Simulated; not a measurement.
# Ba (Pm-3m): scan of the energy under strain in Python

The task is a scan of the energy under strain, for Ba (Pm-3m).

Program: an electronic-structure code, driven from Python. Level of theory: DFT r2SCAN, plane waves, PAW. These are calculated values, not measurements.

## 1. Starting point

It takes space group Pm-3m (No. 221, cubic). The conventional cell has a = 3.918 Å, b = 3.918 Å, c = 3.918 Å, α = 90.00°, β = 90.00°, γ = 90.00°. Ba (site symmetry m-3m) is surrounded by 6 Ba at 3.92 Å.

No structure file is read: the coordinates are typed or built in the script.

## 2. Script

Contents of strain_ba.py:

```python
"""Energy of Ba under tetragonal strain, ions carried with the cell."""

import dft as az
import numpy as np

config = {
    "filling": "gaussian",
    "smearing_width": 0.1,
    "kgrid": (9, 9, 9),
}

VECTORS = np.array([
    [3.91772, 0.0, 0.0],
    [0.0, 3.91772, 0.0],
    [0.0, 0.0, 3.91772],
])
SITES = [
    ("Ba", [0.0, 0.0, 0.0]),
]


def on_lattice(cell):
    crystal = az.Crystal(lattice=az.Lattice.of(cell))
    for symbol, position in SITES:
        crystal = crystal.atom(symbol, position)
    return crystal

# clamped ions: the fractional positions stay as typed
values = np.linspace(-0.01, 0.01, 7)
energies = []
for d in values:
    strain = np.diag([d, d, (1 + d) ** -2 - 1])
    cell = VECTORS @ (np.eye(3) + strain)
    base = (
        on_lattice(cell).calculation()
        .functional(az.Functional.R2SCAN)
        .basis(39 * az.Ry)
        .occupations(config["filling"], width=config["smearing_width"])
        .kpoints(*config["kgrid"])
    )
    report = base.run(threads=1, backend="cpu").report
    energies.append(report["free_energy_ev"] / len(SITES))
    print(f"d = {d:+.4f}  F = {energies[-1]:.5f} eV/atom")
energies = np.array(energies)

for value, e in zip(values, energies):
    print(f"strain {value:7.3f}   E - Emin = {1000 * (e - energies.min()):9.3f} meV/atom")
np.savetxt("strain.csv", np.column_stack([values, energies]), fmt="%.6f", delimiter=",", header="strain,energy_eV_per_atom")
curvature = 2 * np.polyfit(values, energies, 3)[1]
volume = abs(np.linalg.det(VECTORS)) / len(SITES)
print(f"d2E/dd2 over the volume: {curvature / volume * 160.21766:.1f} GPa")
```

## 3. The input behind the calls

The package turns the script's settings into the engine's input (first run):

```yaml
crystal:
  lattice:
    - [3.8785428, 0.0, 0.0]
    - [0.0, 3.8785428, 0.0]
    - [0.0, 0.0, 3.997265585144373]
  atoms:
    - { symbol: Ba, position: [0.0, 0.0, 0.0] }
basis:
  ecutwfc: 530.622031796766
kpoints:
  mp_grid:
    grid: [9, 9, 9]
hamiltonian:
  xc: r2scan
scf:
  occupations:
    method: gaussian
    width: 0.1
```

## 4. The run

Started as:

```bash
$ python strain_ba.py
```

Output:

```text
d = -0.0100  F = -5964.21961 eV/atom
d = -0.0067  F = -5964.22149 eV/atom
d = -0.0033  F = -5964.22258 eV/atom
d = +0.0000  F = -5964.22295 eV/atom
d = +0.0033  F = -5964.22256 eV/atom
d = +0.0067  F = -5964.22135 eV/atom
d = +0.0100  F = -5964.21920 eV/atom
strain  -0.010   E - Emin =     3.337 meV/atom
strain  -0.007   E - Emin =     1.458 meV/atom
strain  -0.003   E - Emin =     0.363 meV/atom
strain   0.000   E - Emin =     0.000 meV/atom
strain   0.003   E - Emin =     0.382 meV/atom
strain   0.007   E - Emin =     1.601 meV/atom
strain   0.010   E - Emin =     3.748 meV/atom
d2E/dd2 over the volume: 189.5 GPa
```

Run time: 42 s. Hardware: 1 thread of Arm Neoverse V1, shared host; peak memory 0.48 GiB.

strain.csv, as written:

```csv
# strain,energy_eV_per_atom
-0.010000,-5964.219609
-0.006667,-5964.221489
-0.003333,-5964.222584
0.000000,-5964.222947
0.003333,-5964.222565
0.006667,-5964.221346
0.010000,-5964.219198
```

## 5. What changed from run to run

The engine's inputs for some of the other runs:

Run 2, against run 1:

```diff
@@ -3,3 +3,3 @@
-    - [3.8785428, 0.0, 0.0]
-    - [0.0, 3.8785428, 0.0]
-    - [0.0, 0.0, 3.997265585144373]
+    - [3.8916018666666665, 0.0, 0.0]
+    - [0.0, 3.8916018666666665, 0.0]
+    - [0.0, 0.0, 3.970483311562543]
```

Run 3, against run 1:

```diff
@@ -3,3 +3,3 @@
-    - [3.8785428, 0.0, 0.0]
-    - [0.0, 3.8785428, 0.0]
-    - [0.0, 0.0, 3.997265585144373]
+    - [3.9046609333333335, 0.0, 0.0]
+    - [0.0, 3.9046609333333335, 0.0]
+    - [0.0, 0.0, 3.9439693068310198]
```

Run 4, against run 1:

```diff
@@ -3,3 +3,3 @@
-    - [3.8785428, 0.0, 0.0]
-    - [0.0, 3.8785428, 0.0]
-    - [0.0, 0.0, 3.997265585144373]
+    - [3.91772, 0.0, 0.0]
+    - [0.0, 3.91772, 0.0]
+    - [0.0, 0.0, 3.91772]
```

## 6. Run by run

The 7 runs, in the order started:

```tsv
run	strain	energy from run 4 (meV/atom)	SCF cycles	CPU time (s)
1	-0.010	3.34	6	6.3
2	-0.007	1.46	6	6.1
3	-0.003	0.36	6	6
4	0.000	0.00	6	3
5	0.003	0.38	6	6.8
6	0.007	1.60	6	6.2
7	0.010	3.75	6	6.3
```

Energies are free energies F = E - TS of the smeared occupations. 

## 7. What came out

| quantity | value |
| --- | --- |
| curvature under the strain | 189.5 GPa |
| runs compared | 7 |
| range of energy | 3.75 meV/atom |
| lowest point, strain | 0.000 |

**Reading.** Against the unstrained cell the energy per atom changes by +3.34 meV at one end of the scan and +3.75 meV at the other, and its second derivative over the volume is 189.5 GPa. Caveats:
- The curvature belongs to this strain pattern and to the cell's stress; it equals a single elastic constant only for simple patterns.
- This isn't the structure that Ba takes at ambient conditions.
- The ions keep their fractional positions (clamped ions). 
